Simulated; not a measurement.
**CrTe2 (P-3m1): from the first guess to the electronic structure**

What volume does CrTe2 (P-3m1) take, and is it a metal or an insulator at this level? The pressure is brought towards zero step by step, and the electronic structure follows.

Program: an electronic-structure code. Level of theory: DFT PBE, scalar-relativistic, plane waves, PAW. These are calculated values, not measurements.

The runs add the D3(BJ) dispersion term to the functional named. Spin polarisation is switched off on purpose; where the compound carries moments, volume, stiffness and gap are then not the real material's.

**Experimental background.**

1T-CrTe₂ is built of layers of edge-sharing CrTe₆ octahedra, covalently bonded within each layer and held to one another mainly by van der Waals forces. In epitaxial films grown by molecular-beam epitaxy on sapphire (0001), electron microscopy (HAADF-STEM), with the sapphire lattice as reference, gives a = 3.93 ± 0.06 Å and c = 6.02 ± 0.05 Å [2]. This a is larger than the 3.8 Å or so usual for the bulk, so it describes the supported film and not the free crystal. X-ray analysis of the films points to little or no intercalated chromium [2].

The layers are ferromagnetic, but the easy direction differs between samples. Millimetre-sized grains, made by removing potassium from KCrTe₂, have a Curie temperature of 320 K and an in-plane easy axis at all temperatures studied, by SQUID magnetometry [1]. A film 12 unit cells thick on sapphire has an out-of-plane easy axis, read from the hysteresis of its anomalous Hall effect at low temperature [2]. Thickness and strain may both contribute to the difference.

Photoemission from an uncapped, slightly oxidised film of 18 unit cells places Te 3d₅/₂ at 572.0 eV, Te 3d₃/₂ at 582.4 eV, Cr 2p₃/₂ at 573.5 eV and Cr 2p₁/₂ at 582.7 eV, with C 1s set to 284.8 eV [2]. The Te and Cr lines overlap, which makes the chromium positions dependent on the fit.

Sources

[1] "Stability of the In-Plane Room Temperature van der Waals Ferromagnet Chromium Ditelluride and Its Conversion to Chromium-Interleaved CrTe$_2$ Compounds" (2023, arXiv:2301.09127)
[2] "ZrTe2/CrTe2: an epitaxial van der Waals platform for spintronics" (2022, doi:10.1038/s41467-022-30738-1)

Compared below:

“Room-temperature intrinsic ferromagnetism in epitaxial CrTe2 ultrathin films”, 2021, pmc:8093203 quotes, for a bulk crystal of CrTe2: lattice constant a 3.79 Å.

How close the calculation comes is told below.

## 1. The structure to begin with

It takes space group P-3m1 (No. 164, trigonal). Conventional cell: a = 3.863 Å, b = 3.863 Å, c = 6.200 Å, α = 90.00°, β = 90.00°, γ = 120.00°. Cr (site symmetry -3m) is surrounded by 6 Te at 2.71 Å. Around Te (site symmetry 3m) lie 3 Cr at 2.71 Å.

Structure file:

```cif
data_structure
_symmetry_space_group_name_H-M 'P 1'
_symmetry_Int_Tables_number 1
_cell_length_a 3.8633
_cell_length_b 3.8633
_cell_length_c 6.1996
_cell_angle_alpha 90.000
_cell_angle_beta 90.000
_cell_angle_gamma 120.000
_cell_volume 80.13
loop_
_atom_site_label
_atom_site_type_symbol
_atom_site_fract_x
_atom_site_fract_y
_atom_site_fract_z
_atom_site_occupancy
Cr1 Cr 0.00000 0.00000 0.50000 1
Te1 Te 0.33333 0.66667 0.25212 1
Te2 Te 0.66667 0.33333 0.74788 1
```

## 2. Relaxing cell and atoms

The input, input.yaml:

```yaml
crystal:
  lattice:
    - [3.8632595901, 0.0, 0.0]
    - [-1.9316297951, 3.3456809465, 0.0]
    - [0.0, 0.0, 6.1995532122]
  atoms:
    - { symbol: Cr, position: [0.0, 0.0, 0.5] }
    - { symbol: Te, position: [0.33333333, 0.66666667, 0.25212453] }
    - { symbol: Te, position: [0.66666667, 0.33333333, 0.74787547] }
basis:
  ecutwfc: 420
  ecutrho_ratio: 4
kpoints:
  mp_grid: { grid: [10, 10, 6] }
hamiltonian:
  xc: pbe
  dispersion: d3bj
scf:
  occupations: { method: gaussian, width: 0.05 }
output:
  forces: true
  stress: true
  eigenvalues: true
relax:
  f_tol: 0.01
  max_steps: 60
  cell: { stress_tol: 0.04 }
```

On the command line:

```
> dft run input.yaml --threads 1 --pin off --max-ram 2560MiB --backend cpu --events-out ev --progress --plain --runs-dir out
```

Output:

```text
Warning: RAYON_NUM_THREADS=1 ignored (pool sized by the plan → 1); use --threads N
Engine: dft, x86_64-unknown-linux-gnu
Pseudopotentials: kind: paw
Pseudopotential: Cr, paw, valence charge 14, recommended cutoff 420 eV (normal), Cr.paw
Pseudopotential: Te, paw, valence charge 16, recommended cutoff 420 eV (normal), Te.paw
Functional definition: PBE
  parameter kappa = 0.804
  parameter beta = 0.06672455060314922
  exchange = pbe_x(kappa = kappa, mu = beta*pi^2/3)
  correlation = pbe_c(beta = beta)
Crystal: 3 atoms, lattice volume = 80.131 Å³
Basis set: ecut = 420 eV, 1557 PW (Γ), exchange–correlation on 54×54×90 points (8 copies of the dense FFT grid, shifted against one another)
Bands: 28, of which v1, the nominal top of the filled ones, is band 23 counted from 1 (22 counted from 0)
Symmetry: 12 space group operations
Space group: P-3m1 (ITA 164), of the structure as read, at distance tolerance 4.3e-5 Å
k-points: 72 of 600
Non-local potential: Cr, projectors of the file, l = 0: 3, l = 1: 2, l = 2: 3, l = 3: 1
Non-local potential: Te, projectors of the file, l = 0: 2, l = 1: 2, l = 2: 2, l = 3: 2
PAW form: soft (Blöchl's): semilocal exchange-correlation on the pseudo side does not see the compensation charge
PAW one-centre angular grid: Cr, 590 points (default); XC on 64 Gauss nodes
PAW one-centre angular grid: Te, 590 points (default); XC on 64 Gauss nodes
Initial density: superposition of atomic densities (neutral atoms: chi_scale 0, normalization atom), corrected by the library's trained network
Initial wavefunctions: pseudopotential atomic-orbital guess
Functional: x = pbe(κ = 0.804, μ = 0.2195149727645171), c = pbe(β = 0.06672455060314922)
SCF iter   1: F=—  HF=-17338.752543 eV  |F-HF|=—  |Δ(HF+E_count)|=         —  Δρ=4.61e-3  dr2=1.44e-2  ethr=1.77e-3  ⟨swp⟩=6.1  Hψ=8530  notcnv=0
preconditioner: auto → LDOS  [metal: Δε(μ)=0.021 eV  Ē_g=6.164 eV  σ=0.050 eV  W_gap=0.22  n_scr=22 (ndim 8)  ℏωp=17.6 eV  f_vac=0.023  D(μ)=4.54/eV (n_scr^D=36)  β→1.0]
SCF iter   2: F=—  HF=-17338.761158 eV  |F-HF|=—  |Δ(HF+E_count)|=   8.62e-3  Δρ=1.05e-2  dr2=4.34e-2  ethr=3.13e-5  ⟨swp⟩=2.0  Hψ=4361  notcnv=0  defer=31
SCF iter   3: F=—  HF=-17338.753648 eV  |F-HF|=—  |Δ(HF+E_count)|=   7.51e-3  Δρ=3.74e-3  dr2=4.24e-3  ethr=3.13e-5  ⟨swp⟩=2.0  Hψ=3915  notcnv=0  defer=31
SCF iter   4: F=—  HF=-17338.752502 eV  |F-HF|=—  |Δ(HF+E_count)|=   1.15e-3  Δρ=7.55e-4  dr2=4.82e-4  ethr=9.22e-6  ⟨swp⟩=1.0  Hψ=1985  notcnv=0  defer=31
SCF iter   5: F=—  HF=-17338.752465 eV  |F-HF|=—  |Δ(HF+E_count)|=   3.73e-5  Δρ=1.38e-4  dr2=6.52e-6  ethr=1.05e-6  ⟨swp⟩=1.1  Hψ=1992  notcnv=0  defer=31
SCF iter   6: F=—  HF=-17338.752452 eV  |F-HF|=—  |Δ(HF+E_count)|=   1.30e-5  Δρ=1.92e-5  dr2=2.81e-7  ethr=1.42e-8  ⟨swp⟩=2.5  Hψ=3350  notcnv=0  defer=31
SCF iter   7: F=-17338.752452 eV  HF=-17338.752452 eV  |F-HF|=3.47e-8  |Δ(HF+E_count)|=   1.48e-8  Δρ=1.09e-5  dr2=4.25e-8  ethr=2.17e-10  ⟨swp⟩=7.5  Hψ=8211  notcnv=0
SCF 1 converged in 7 iterations: F = -17338.752452 eV  dr2 = 4.25e-8
relax step   1: F+E_penalty+E_count = -17338.75245194 eV  Δ(F+E_penalty+E_count) = +0.000e0 eV  max|allowed force component| = 1.037e-1 eV/Å  Δτ_max = 0.0000 Å  P = -7.941 GPa  Ω = 80.131 Å³  (7 SCF iters, dr2 threshold 1.00e-7 eV, accepted)
[... from here on, the SCF cycles and remarks between the steps are left out ...]
relax step   2: F+E_penalty+E_count = -17339.13507588 eV  Δ(F+E_penalty+E_count) = -3.826e-1 eV  max|allowed force component| = 3.030e-1 eV/Å  Δτ_max = 0.0470 Å  P = -3.078 GPa  Ω = 71.453 Å³  energy of the carried Pulay correction = +1.664e-3 eV  (9 SCF iters, dr2 threshold 3.00e-7 eV, accepted)
relax step   3: F+E_penalty+E_count = -17339.01005038 eV  Δ(F+E_penalty+E_count) = +1.250e-1 eV  max|allowed force component| = 2.375e0 eV/Å  Δτ_max = 0.1551 Å  P = +47.246 GPa  Ω = 63.626 Å³  energy of the carried Pulay correction = +3.337e-3 eV  (9 SCF iters, dr2 threshold 3.00e-7 eV, rejected (line search))
relax step   4: F+E_penalty+E_count = -17339.17146103 eV  Δ(F+E_penalty+E_count) = -3.639e-2 eV  max|allowed force component| = 4.963e-1 eV/Å  Δτ_max = 0.0954 Å  P = -4.410 GPa  Ω = 69.338 Å³  energy of the carried Pulay correction = +2.099e-3 eV  (13 SCF iters, accepted)
relax step   5: F+E_penalty+E_count = -17339.19448187 eV  Δ(F+E_penalty+E_count) = -2.302e-2 eV  max|allowed force component| = 2.607e-1 eV/Å  Δτ_max = 0.0296 Å  P = -3.802 GPa  Ω = 69.666 Å³  energy of the carried Pulay correction = +2.030e-3 eV  (6 SCF iters, dr2 threshold 3.00e-7 eV, accepted)
relax step   6: F+E_penalty+E_count = -17339.23152577 eV  Δ(F+E_penalty+E_count) = -3.704e-2 eV  max|allowed force component| = 3.108e-2 eV/Å  Δτ_max = 0.0337 Å  P = -1.977 GPa  Ω = 69.135 Å³  energy of the carried Pulay correction = +2.141e-3 eV  (7 SCF iters, dr2 threshold 3.00e-7 eV, accepted)
relax step   7: F+E_penalty+E_count = -17339.20286706 eV  Δ(F+E_penalty+E_count) = +2.866e-2 eV  max|allowed force component| = 1.838e0 eV/Å  Δτ_max = 0.0018 Å  P = +23.096 GPa  Ω = 67.962 Å³  energy of the carried Pulay correction = +2.388e-3 eV  (7 SCF iters, dr2 threshold 3.00e-7 eV, rejected (line search))
relax step   8: F+E_penalty+E_count = -17339.23786216 eV  Δ(F+E_penalty+E_count) = -6.336e-3 eV  max|allowed force component| = 1.100e-1 eV/Å  Δτ_max = 0.0189 Å  P = -2.035 GPa  Ω = 68.523 Å³  energy of the carried Pulay correction = +2.270e-3 eV  (12 SCF iters, accepted)
relax step   9: F+E_penalty+E_count = -17339.23027099 eV  Δ(F+E_penalty+E_count) = +7.591e-3 eV  max|allowed force component| = 7.898e-1 eV/Å  Δτ_max = 0.0126 Å  P = +10.517 GPa  Ω = 66.541 Å³  energy of the carried Pulay correction = +2.693e-3 eV  (8 SCF iters, dr2 threshold 3.00e-7 eV, rejected (line search))
relax step  10: F+E_penalty+E_count = -17339.24143428 eV  Δ(F+E_penalty+E_count) = -3.572e-3 eV  max|allowed force component| = 1.180e-1 eV/Å  Δτ_max = 0.0078 Å  P = -1.666 GPa  Ω = 68.003 Å³  energy of the carried Pulay correction = +2.380e-3 eV  (12 SCF iters, accepted)
relax step  11: F+E_penalty+E_count = -17339.24392473 eV  Δ(F+E_penalty+E_count) = -2.490e-3 eV  max|allowed force component| = 8.854e-2 eV/Å  Δτ_max = 0.0108 Å  P = +1.594 GPa  Ω = 66.809 Å³  energy of the carried Pulay correction = +2.635e-3 eV  (7 SCF iters, dr2 threshold 3.00e-7 eV, accepted)
relax step  12: F+E_penalty+E_count = -17339.24406741 eV  Δ(F+E_penalty+E_count) = -1.427e-4 eV  max|allowed force component| = 1.135e-1 eV/Å  Δτ_max = 0.0065 Å  P = -1.182 GPa  Ω = 67.641 Å³  energy of the carried Pulay correction = +2.457e-3 eV  (7 SCF iters, dr2 threshold 3.00e-7 eV, accepted)
relax step  13: F+E_penalty+E_count = -17339.24524907 eV  Δ(F+E_penalty+E_count) = -1.182e-3 eV  max|allowed force component| = 3.895e-2 eV/Å  Δτ_max = 0.0010 Å  P = -0.478 GPa  Ω = 67.426 Å³  energy of the carried Pulay correction = +2.503e-3 eV  (6 SCF iters, dr2 threshold 3.00e-7 eV, accepted)
relax step  14: F+E_penalty+E_count = -17339.24545140 eV  Δ(F+E_penalty+E_count) = -2.023e-4 eV  max|allowed force component| = 1.421e-2 eV/Å  Δτ_max = 0.0002 Å  P = +0.186 GPa  Ω = 67.307 Å³  energy of the carried Pulay correction = +2.528e-3 eV  (6 SCF iters, dr2 threshold 3.00e-7 eV, accepted)
relax step  15: F+E_penalty+E_count = -17339.24550256 eV  Δ(F+E_penalty+E_count) = -5.117e-5 eV  max|allowed force component| = 1.736e-3 eV/Å  Δτ_max = 0.0011 Å  P = +0.003 GPa  Ω = 67.395 Å³  energy of the carried Pulay correction = +2.509e-3 eV  (6 SCF iters, dr2 threshold 1.39e-7 eV, accepted)
relax step  16: F+E_penalty+E_count = -17339.24551430 eV  Δ(F+E_penalty+E_count) = -1.173e-5 eV  max|allowed force component| = 7.814e-3 eV/Å  Δτ_max = 0.0019 Å  P = +0.016 GPa  Ω = 67.482 Å³  energy of the carried Pulay correction = +2.491e-3 eV  (6 SCF iters, dr2 threshold 1.22e-8 eV, accepted)
relax step  17: F+E_penalty+E_count = -17339.24551759 eV  Δ(F+E_penalty+E_count) = -3.288e-6 eV  max|allowed force component| = 1.906e-3 eV/Å  Δτ_max = 0.0003 Å  P = -0.036 GPa  Ω = 67.494 Å³  energy of the carried Pulay correction = +2.488e-3 eV  (6 SCF iters, dr2 threshold 4.02e-9 eV, accepted)
relax step  18: F+E_penalty+E_count = -17339.24552183 eV  Δ(F+E_penalty+E_count) = -4.245e-6 eV  max|allowed force component| = 8.104e-5 eV/Å  Δτ_max = 0.0002 Å  P = +0.005 GPa  Ω = 67.478 Å³  energy of the carried Pulay correction = +2.491e-3 eV  (6 SCF iters, dr2 threshold 4.31e-9 eV, accepted)
relax step  19: F+E_penalty+E_count = -17339.24312042 eV  Δ(F+E_penalty+E_count) = +2.401e-3 eV  max|allowed force component| = 6.968e-4 eV/Å  Δτ_max = 0.0000 Å  P = +0.007 GPa  Ω = 67.478 Å³  stress off target by 1.25e-2 GPa  SCF on the basis re-selected at this cell (its energy is not comparable with the rows above)  (9 SCF iters)
basis re-selected at this cell: Δ(F+E_penalty+E_count) = +2.401e-3 eV, ΔP = +0.002 GPa vs the last step (what re-selecting the basis moved, of the pressure what is left beyond the Pulay correction that the steps carried, after the strain that the cell walked since its last selection, with what the two solves' SCF thresholds leave and, on support functions, any second-order correction that the steps lacked; it is no measure of the basis error at this ecutwfc). The dense FFT grid was sized anew with the basis: this SCF ran on 24×24×45 points, the steps before it on 27×27×45, so part of this shift can come from that change (see relax.cell in the input reference). This SCF's stress stands 1.25e-2 GPa from its target on what of the cell is left free (relax.cell.stress_tol is 4.00e-2 GPa) and its largest allowed force component is 6.97e-4 eV/Å (relax.f_tol is 1.00e-2 eV/Å): within both
SCF converged after 9 iterations
Free energy (F): -17339.243120 eV
Harris-Foulkes:  -17339.243120 eV  (|F-HF|=3.64e-12)
Internal energy: -17339.238555 eV  (E = F + TS)
E sigma→0 (E₀):  -17339.240838 eV
Entropy (-TS):   -0.004566 eV (-1.522 meV/atom)
Fermi energy:    13.031759 eV
--- Per-component energies (eV) ---
  E_band       = -631.867620
  E_kinetic    = 707.314626
  E_local      = -3900.807853  (includes V_loc(G=0)·N_el)
  E_nonlocal   = -539.562179
  E_hartree    = 2245.475694
  E_xc         = -389.102491
  E_vxc        = -387.687773  (∫ρ·V_xc dr)
  E_paw        = -10521.476555  (= ΣΔE_a)
  E_vpaw       = -1002.075855  (= ΣTr[D̂ρ^β])
  E_aug_tail   = -0.000009  (compensation charges beyond the density's cutoff)
  E_ewald      = -4939.328467
  E_disp       = -1.751320  (pairwise vdW)
  E_smearing   = -0.004566  (= −TS)
  E_closure    = 0.000000  (closes the sum)
  Σ components = -17339.243120   (vs F -17339.243120, Δ=0.00e0)
--- Forces (eV/Å), atoms counted from 1 ---
  atom   1  Cr     0.00000000     0.00000000     0.00000000
  atom   2  Te     0.00000000    -0.00000000    -0.00069675
  atom   3  Te    -0.00000000     0.00000000     0.00069675
  max |Σ_I F_I| component: 1.08e-19 eV/Å
--- Stress (GPa, compression-positive) ---
        0.003837       0.000000      -0.000000
        0.000000       0.003837       0.000000
        0.000000       0.000000       0.012473
  P = ⅓ Tr σ = 0.0067 GPa (0.067 kbar)
--- Band table (eV; the first three rows and the last of 72) ---
  k-point 0: bands = ["-58.7436", "-30.1609", "-30.1609", "-30.0524", "-24.1438", "-24.1438", "-24.1399", "-24.1399", "-24.0988", "-24.0988", "-24.0886", "-24.0886", "-24.0828", "-24.0781", "-0.7230", "1.2080", "6.5000", "10.8304", "10.8304", "12.2663", "12.3971", "12.3971", "13.5867", "14.5440", "14.5440", "15.8431", "15.8431", "18.7065"]
[... 3 lines left out ...]
--- Relaxed structure (18 steps of the walk, 15 accepted, 1 SCFs on fresh bases) ---
  F+E_penalty+E_count = -17339.24312042 eV   max|allowed force component| = 6.968e-4 eV/Å   (the final SCF, on the basis selected at the relaxed cell)
  cell:  # Å, volume = 67.4778 Å³
    - [3.537676240167778, 2.643462607062122e-11, -7.277195556280295e-33]
    - [-1.7688381201067822, 3.0637174943366974, 4.535358663254022e-33]
    - [-1.1678055806036003e-32, 1.6616996403845696e-33, 6.225786138612611]
  atoms:
    - { symbol: Cr, position: [4.272880387854154e-34, 5.31573680058094e-34, 0.5] }
    - { symbol: Te, position: [0.33333333333333337, 0.6666666666666669, 0.23493142019507546] }
    - { symbol: Te, position: [0.6666666666666666, 0.33333333333333337, 0.7650685798049244] }
```

Wall time 3.2 min (1 thread of AMD EPYC 7R43 (Zen 3), shared host); peak memory 0.5 GiB.

How the relaxation went:

```csv
step,energy from step 1 (meV/atom),largest force component (eV/Å),pressure (GPa),volume (Å³/atom)
1,0.0,0.104,-7.94,26.710
2,-127.5,0.303,-3.08,23.818
3,-85.9,2.375,47.25,21.209
4,-139.7,0.496,-4.41,23.113
5,-147.3,0.261,-3.80,23.222
6,-159.7,0.031,-1.98,23.045
7,-150.1,1.838,23.10,22.654
8,-161.8,0.110,-2.03,22.841
9,-159.3,0.790,10.52,22.180
10,-163.0,0.118,-1.67,22.668
11,-163.8,0.089,1.59,22.270
12,-163.9,0.114,-1.18,22.547
13,-164.3,0.039,-0.48,22.475
14,-164.3,0.014,0.19,22.436
15,-164.4,0.002,0.00,22.465
16,-164.4,0.008,0.02,22.494
17,-164.4,0.002,-0.04,22.498
18,-164.4,0.000,0.00,22.493
19,-163.6,0.001,0.01,22.493
```

Step 1 is the start. Steps 3, 7, 9 were tried and not accepted. Step 19 repeats the geometry before it on a plane-wave basis chosen anew for the final cell, which shifts the energy by +0.8 meV/atom.

Read off: volume 22.493 Å³/atom, pressure 0.01 GPa, metallic.

(Continued in part 2 of 3.)
